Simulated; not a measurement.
# C₇H₉N: single points with varied inputs, part 2 of 2

Gaussian basis; the settings change from run to run. Earlier steps stand in the parts before.

## Step 8: wB97M-V/def2-SVPD

Options: charge +1, multiplicity 2, finite nuclei, the search for lower states set to light.

in.yaml reads:

```yaml
crystal:
  periodic: [false, false, false]
  atoms:
    - {symbol: N, position_ang: [2.671709, 0.065695, 0.577984]}
    - {symbol: C, position_ang: [1.677341, -0.935376, 0.206814]}
    - {symbol: C, position_ang: [0.285040, -0.400349, -0.001399]}
    - {symbol: C, position_ang: [-0.124134, 0.051993, -1.252236]}
    - {symbol: C, position_ang: [-1.381593, 0.607501, -1.432534]}
    - {symbol: C, position_ang: [-2.253556, 0.715965, -0.359212]}
    - {symbol: C, position_ang: [-1.861428, 0.260997, 0.891287]}
    - {symbol: C, position_ang: [-0.602799, -0.293515, 1.065096]}
    - {symbol: H, position_ang: [2.386112, 0.532016, 1.431502]}
    - {symbol: H, position_ang: [2.715159, 0.785425, -0.134504]}
    - {symbol: H, position_ang: [2.022199, -1.427753, -0.706899]}
    - {symbol: H, position_ang: [1.664313, -1.700566, 0.988237]}
    - {symbol: H, position_ang: [0.551566, -0.037755, -2.097830]}
    - {symbol: H, position_ang: [-1.684931, 0.951232, -2.415140]}
    - {symbol: H, position_ang: [-3.238344, 1.146887, -0.498307]}
    - {symbol: H, position_ang: [-2.541545, 0.332656, 1.732707]}
    - {symbol: H, position_ang: [-0.304210, -0.655554, 2.044634]}
basis:
  gaussian: {orbitals: def2-SVPD, nuclear_model: gaussian}
total_charge: 1
magnetization: {spin_polarized: true, initial_magnetization: 1}
hamiltonian: {xc: {name: wB97M-V}}
scf: {lower_state_search: light}
output: {forces: true}
```

Launch:

```bash
dft run in.yaml --threads 2 --pin off --events-out ev --progress --plain --max-ram 32768MiB --backend cpu
```

Log:

```text
Functional definition: wB97M-V
  name "wB97M-V"
  cite "Mardirossian & Head-Gordon, J. Chem. Phys. 144, 214110 (2016) doi:10.1063/1.4952647"
  cite "Becke, J. Chem. Phys. 107, 8554 (1997) doi:10.1063/1.475007"
  cite "Vydrov & Van Voorhis, J. Chem. Phys. 133, 244103 (2010) doi:10.1063/1.3521275"
  # Of w^i u^j: cxij and so on, Table III.
  parameter omega = 0.3/bohr
  parameter cx = 0.15
  parameter cx01 = 1.007
  parameter cx10 = 0.259
  parameter css00 = 0.443
  parameter css04 = -1.437
  parameter css10 = -4.535
  parameter css20 = -3.390
  parameter css43 = 4.278
  parameter cos00 = 1.000
  parameter cos10 = 1.358
  parameter cos20 = 2.924
  parameter cos21 = -8.812
  parameter cos60 = -1.390
  parameter cos61 = 9.142
  parameter b = 6.0
  parameter c = 0.01
  gx(w, u) = 1 - cx + cx01*u + cx10*w
  gss(w, u) = css00 + css04*u^4 + css10*w + css20*w^2 + css43*w^4*u^3
  gos(w, u) = cos00 + cos10*w + (cos20 + cos21*u)*w^2 + (cos60 + cos61*u)*w^6
  exchange = spin_sum(e_x_unif_sr(omega)*gx(b97_w, b97_u_x)) + cx*exact_x_sr(omega) + exact_x_lr(omega)
  correlation = spin_sum(e_c_pw_mod_same_spin*gss(b97_w, b97_u_same))
      + integral(e_c_pw_mod_opposite_spin*gos(b97_w_opposite, b97_u_opposite)) + vv10(b, c)
1934 factors; their error is unknown
712 factors; integrals over basis functions are off by at most 4.1e-6 eV
mean field evaluation 1: about -8870.1416 eV, gradient 3.6e1 eV
mean field evaluation 2: about -8874.1898 eV, gradient 2.3e1 eV
mean field evaluation 4: about -8876.8094 eV, gradient 1.5e0 eV
mean field evaluation 8: about -8876.8289 eV, gradient 2.6e-1 eV
mean field evaluation 16: about -8876.7347 eV, gradient 1.9e-2 eV
mean field evaluation 32: about -8876.7347 eV, gradient 7.4e-5 eV
mean field -8876.73472952 eV, -326.2139844431 hartree, gradient 1.3e-6 eV, S^2 0.770292; 4 other end points of the search recorded, 0 dependent functions left out
the calculation of the forces begins
reference -8876.73478814 eV, -326.2139865973 hartree; 29, 28 occupied and 203, 204 virtual orbitals, 1934 factors
Total energy: -8876.73478814 eV, -326.2139865973 hartree
Atom 0 at     2.671709     0.065695     0.577984 Å, force    -1.827397     0.647110    -0.281849 eV/Å
Atom 1 at     1.677341    -0.935376     0.206814 Å, force     0.160585    -1.839074    -0.258399 eV/Å
Atom 2 at     0.285040    -0.400349    -0.001399 Å, force     1.739978     0.069626     0.362320 eV/Å
Atom 3 at    -0.124134     0.051993    -1.252236 Å, force    -0.755235     0.986207    -1.648159 eV/Å
Atom 4 at    -1.381593     0.607501    -1.432534 Å, force     1.194433    -0.391497    -1.007373 eV/Å
Atom 5 at    -2.253556     0.715965    -0.359212 Å, force    -0.582945     0.236215    -0.063382 eV/Å
Atom 6 at    -1.861428     0.260997     0.891287 Å, force     0.711144    -0.715011     1.221071 eV/Å
Atom 7 at    -0.602799    -0.293515     1.065096 Å, force    -1.392134     0.525449     1.437438 eV/Å
Atom 8 at     2.386112     0.532016     1.431502 Å, force     0.364195     0.155296     0.555349 eV/Å
Atom 9 at     2.715159     0.785425    -0.134504 Å, force     0.536999     0.292586    -0.291902 eV/Å
Atom 10 at     2.022199    -1.427753    -0.706899 Å, force     0.050033    -0.051641    -0.074464 eV/Å
Atom 11 at     1.664313    -1.700566     0.988237 Å, force     0.019024    -0.075060     0.070630 eV/Å
Atom 12 at     0.551566    -0.037755    -2.097830 Å, force     0.107382     0.033803    -0.156102 eV/Å
Atom 13 at    -1.684931     0.951232    -2.415140 Å, force    -0.045007     0.020691    -0.193143 eV/Å
Atom 14 at    -3.238344     1.146887    -0.498307 Å, force    -0.200193     0.154165    -0.018154 eV/Å
Atom 15 at    -2.541545     0.332656     1.732707 Å, force    -0.117356    -0.030976     0.157445 eV/Å
Atom 16 at    -0.304210    -0.655554     2.044634 Å, force     0.036495    -0.017890     0.188675 eV/Å
Dipole moment:    -0.090858     0.204530     0.013805 e Å
```

Wall time 2.4 min (2 threads of AMD EPYC 7R13, shared host); peak memory 2.1 GiB.

Largest force 2.069 eV/Å, ⟨S²⟩ 0.770.

## Step 9: BHLYP/def2-SVP

This run has the search for lower states set to off.

Edit in.yaml of step 8 so:

```diff
@@ -21,7 +21,4 @@
 basis:
-  gaussian: {orbitals: def2-SVPD, nuclear_model: gaussian}
-total_charge: 1
-magnetization: {spin_polarized: true, initial_magnetization: 1}
-hamiltonian: {xc: {name: wB97M-V}}
-scf: {lower_state_search: light}
-output: {forces: true}
+  gaussian: {orbitals: def2-SVP}
+hamiltonian: {xc: {name: BHLYP}}
+scf: {lower_state_search: off}
```

Launched as before.

Log:

```text
Functional definition: BHLYP
  name "BHLYP"
  cite "Becke, J. Chem. Phys. 98, 1372 (1993) doi:10.1063/1.464304"
  cite "Becke, Phys. Rev. A 38, 3098 (1988) doi:10.1103/PhysRevA.38.3098"
  cite "Lee, Yang & Parr, Phys. Rev. B 37, 785 (1988) doi:10.1103/PhysRevB.37.785"
  parameter a = 0.5
  exchange = (1 - a)*b88_x + a*exact_x
  correlation = lyp_c
these checks for a lower state are left out or cut short: stability, starts, cluster_reference, orbital_swaps, neighbouring_geometries, increment
1926 factors; their error is unknown
mean field evaluation 1: about -8877.1104 eV, gradient 5.1e1 eV
mean field evaluation 2: about -8879.7971 eV, gradient 4.1e1 eV
mean field evaluation 4: about -8883.6094 eV, gradient 1.8e0 eV
mean field evaluation 8: about -8883.6139 eV, gradient 4.6e-2 eV
mean field evaluation 16: about -8883.6380 eV, gradient 1.1e-4 eV
mean field -8883.63802233 eV, -326.4676757744 hartree, gradient 3.0e-6 eV, S^2 0.000000; 0 other end points of the search recorded, 0 dependent functions left out
reference -8883.63821368 eV, -326.4676828064 hartree; 29, 29 occupied and 128, 128 virtual orbitals, 1926 factors
Total energy: -8883.63821368 eV, -326.4676828064 hartree
Checks for a lower state left out: stability, starts, cluster_reference, orbital_swaps, neighbouring_geometries, increment
```

Run time: 1.9 s. Hardware: 2 threads of AMD EPYC 7R13, shared host.

## Step 10: r2SCAN0/6-31G

This run has atoms shaken by 0.03 Å, finite nuclei, D3(BJ) with three-body dispersion, relativity set to scalar, high accuracy.

in.yaml reads:

```yaml
crystal:
  periodic: [false, false, false]
  atoms:
    - {symbol: N, position_ang: [2.618699, 0.091332, 0.602443]}
    - {symbol: C, position_ang: [1.687036, -0.951201, 0.233766]}
    - {symbol: C, position_ang: [0.306561, -0.401512, 0.001200]}
    - {symbol: C, position_ang: [-0.104462, 0.028088, -1.264429]}
    - {symbol: C, position_ang: [-1.393450, 0.584194, -1.465702]}
    - {symbol: C, position_ang: [-2.295966, 0.711112, -0.398045]}
    - {symbol: C, position_ang: [-1.884597, 0.253875, 0.925577]}
    - {symbol: C, position_ang: [-0.589152, -0.294275, 1.045189]}
    - {symbol: H, position_ang: [2.365705, 0.537182, 1.411809]}
    - {symbol: H, position_ang: [2.679233, 0.832461, -0.130961]}
    - {symbol: H, position_ang: [2.022266, -1.453436, -0.699429]}
    - {symbol: H, position_ang: [1.688518, -1.698021, 0.974558]}
    - {symbol: H, position_ang: [0.554741, -0.051152, -2.096938]}
    - {symbol: H, position_ang: [-1.691573, 0.948981, -2.423184]}
    - {symbol: H, position_ang: [-3.218417, 1.170515, -0.508526]}
    - {symbol: H, position_ang: [-2.551854, 0.352191, 1.716738]}
    - {symbol: H, position_ang: [-0.297095, -0.670624, 2.029585]}
basis:
  gaussian: {orbitals: 6-31G, nuclear_model: gaussian}
hamiltonian: {xc: {name: r2SCAN0}, dispersion: d3bjatm, pseudopotentials: {relativity: scalar}}
accuracy: high
output: {forces: true}
```

Launched as before.

Log:

```text
Functional definition: r2SCAN0
  name "r2SCAN0"
  cite "Bursch, Neugebauer, Ehlert & Grimme, J. Chem. Phys. 156, 134105 (2022) doi:10.1063/5.0086040"
  cite "Furness, Kaplan, Ning, Perdew & Sun, J. Phys. Chem. Lett. 11, 8208 (2020) doi:10.1021/acs.jpclett.0c02405"
  cite "Furness, Kaplan, Ning, Perdew & Sun, J. Phys. Chem. Lett. 11, 9248 (2020) doi:10.1021/acs.jpclett.0c03077"
  parent r2scan
  parameter a = 0.25
  parameter k0 = 0.174
  parameter k1 = 0.065
  parameter a1 = 4.9479
  exchange = (1 - a)*r2scan_x(k0 = k0, k1 = k1, a1 = a1) + a*exact_x
  correlation = r2scan_c
2467 factors; integrals over basis functions are off by at most 4.8e-9 eV
mean field evaluation 1: about -8883.1286 eV, gradient 5.2e1 eV
mean field evaluation 2: about -8884.0282 eV, gradient 4.9e1 eV
mean field evaluation 4: about -8889.5245 eV, gradient 1.6e0 eV
mean field evaluation 8: about -8889.9504 eV, gradient 2.5e-1 eV
mean field evaluation 16: about -8889.9506 eV, gradient 1.1e-4 eV
mean field -8889.95061665 eV, -326.6996593368 hartree, gradient 5.6e-8 eV, S^2 0.000000; 0 other end points of the search recorded, 0 dependent functions left out
the calculation of the forces begins
reference -8889.95061715 eV, -326.6996593554 hartree; 29, 29 occupied and 61, 61 virtual orbitals, 2467 factors
Total energy: -8890.10173673 eV, -326.7052128973 hartree
Relativity: scalar
Atom 0 at     2.618699     0.091332     0.602443 Å, force     1.222308     0.356012    -3.276236 eV/Å
Atom 1 at     1.687036    -0.951201     0.233766 Å, force    -0.149918     0.441318    -1.955703 eV/Å
Atom 2 at     0.306561    -0.401512     0.001200 Å, force    -0.447112    -0.286549    -0.904255 eV/Å
Atom 3 at    -0.104462     0.028088    -1.264429 Å, force    -1.296080     0.516830     0.336806 eV/Å
Atom 4 at    -1.393450     0.584194    -1.465702 Å, force     0.413482    -0.297185     1.289237 eV/Å
Atom 5 at    -2.295966     0.711112    -0.398045 Å, force     2.981210    -1.495382     2.138669 eV/Å
Atom 6 at    -1.884597     0.253875     0.925577 Å, force     1.461154     0.327075    -4.153856 eV/Å
Atom 7 at    -0.589152    -0.294275     1.045189 Å, force    -1.545404     0.185375     1.662399 eV/Å
Atom 8 at     2.365705     0.537182     1.411809 Å, force    -0.645619     1.102411     2.736675 eV/Å
Atom 9 at     2.679233     0.832461    -0.130961 Å, force     0.127147    -1.112724     0.715101 eV/Å
Atom 10 at     2.022266    -1.453436    -0.699429 Å, force     0.035856     0.410881     0.543761 eV/Å
Atom 11 at     1.688518    -1.698021     0.974558 Å, force    -0.080522    -0.935387     1.159303 eV/Å
Atom 12 at     0.554741    -0.051152    -2.096938 Å, force     0.468999    -0.096523    -0.527358 eV/Å
Atom 13 at    -1.691573     0.948981    -2.423184 Å, force    -0.004164     0.055106    -0.597321 eV/Å
Atom 14 at    -3.218417     1.170515    -0.508526 Å, force    -1.686561     0.692186    -0.350211 eV/Å
Atom 15 at    -2.551854     0.352191     1.716738 Å, force    -0.882094     0.010104     1.425388 eV/Å
Atom 16 at    -0.297095    -0.670624     2.029585 Å, force     0.027317     0.126454    -0.242401 eV/Å
Dipole moment:    -0.278560     0.180252    -0.022533 e Å
```

Run time: 14 s. Hardware: 2 threads of AMD EPYC 7R13, shared host.

Largest force 4.415 eV/Å, dipole 1.60 D.

## Step 11: The runs in one table

```
            level  charge  multiplicity  geometry  functions  energy (eV)     time
   B97/def2-mTZVP       0             1   relaxed        179    -8895.057     34 s
LC-wPBE/def2-SVPD       0             3   relaxed        232    -8879.259     31 s
      RPBE/STO-3G       0             1   relaxed         49    -8788.752    0.7 s
    HSE06/cc-pVTZ       1             2   relaxed        366    -8879.231     18 s
 r2SCAN/6-31++G**       1             2   relaxed        206    -8882.476  3.8 min
   B97/def2-TZVPP       0             3   relaxed        374    -8891.615     13 s
wB97M-V/def2-SVPD       1             2   relaxed        232    -8876.735  2.4 min
   BHLYP/def2-SVP       0             1   relaxed        157    -8883.638    1.9 s
    r2SCAN0/6-31G       0             1    shaken         90    -8890.102     14 s
```

## Step 12: Outcome

This closing draws on all 2 parts.

| quantity | value |
| --- | --- |
| runs | 9 |
| quickest | RPBE/STO-3G, 0.7 s |
| slowest | r2SCAN/6-31++G**, 3.8 min |
| spread of total energies, same state and geometry | 106.3 eV |

In words: Run time spans a factor of 323, from RPBE/STO-3G to r2SCAN/6-31++G**. The jobs differ in tasks and options as well as level. Total energies at one charge and spin differ by 106 eV between levels, so only differences within one level mean anything.
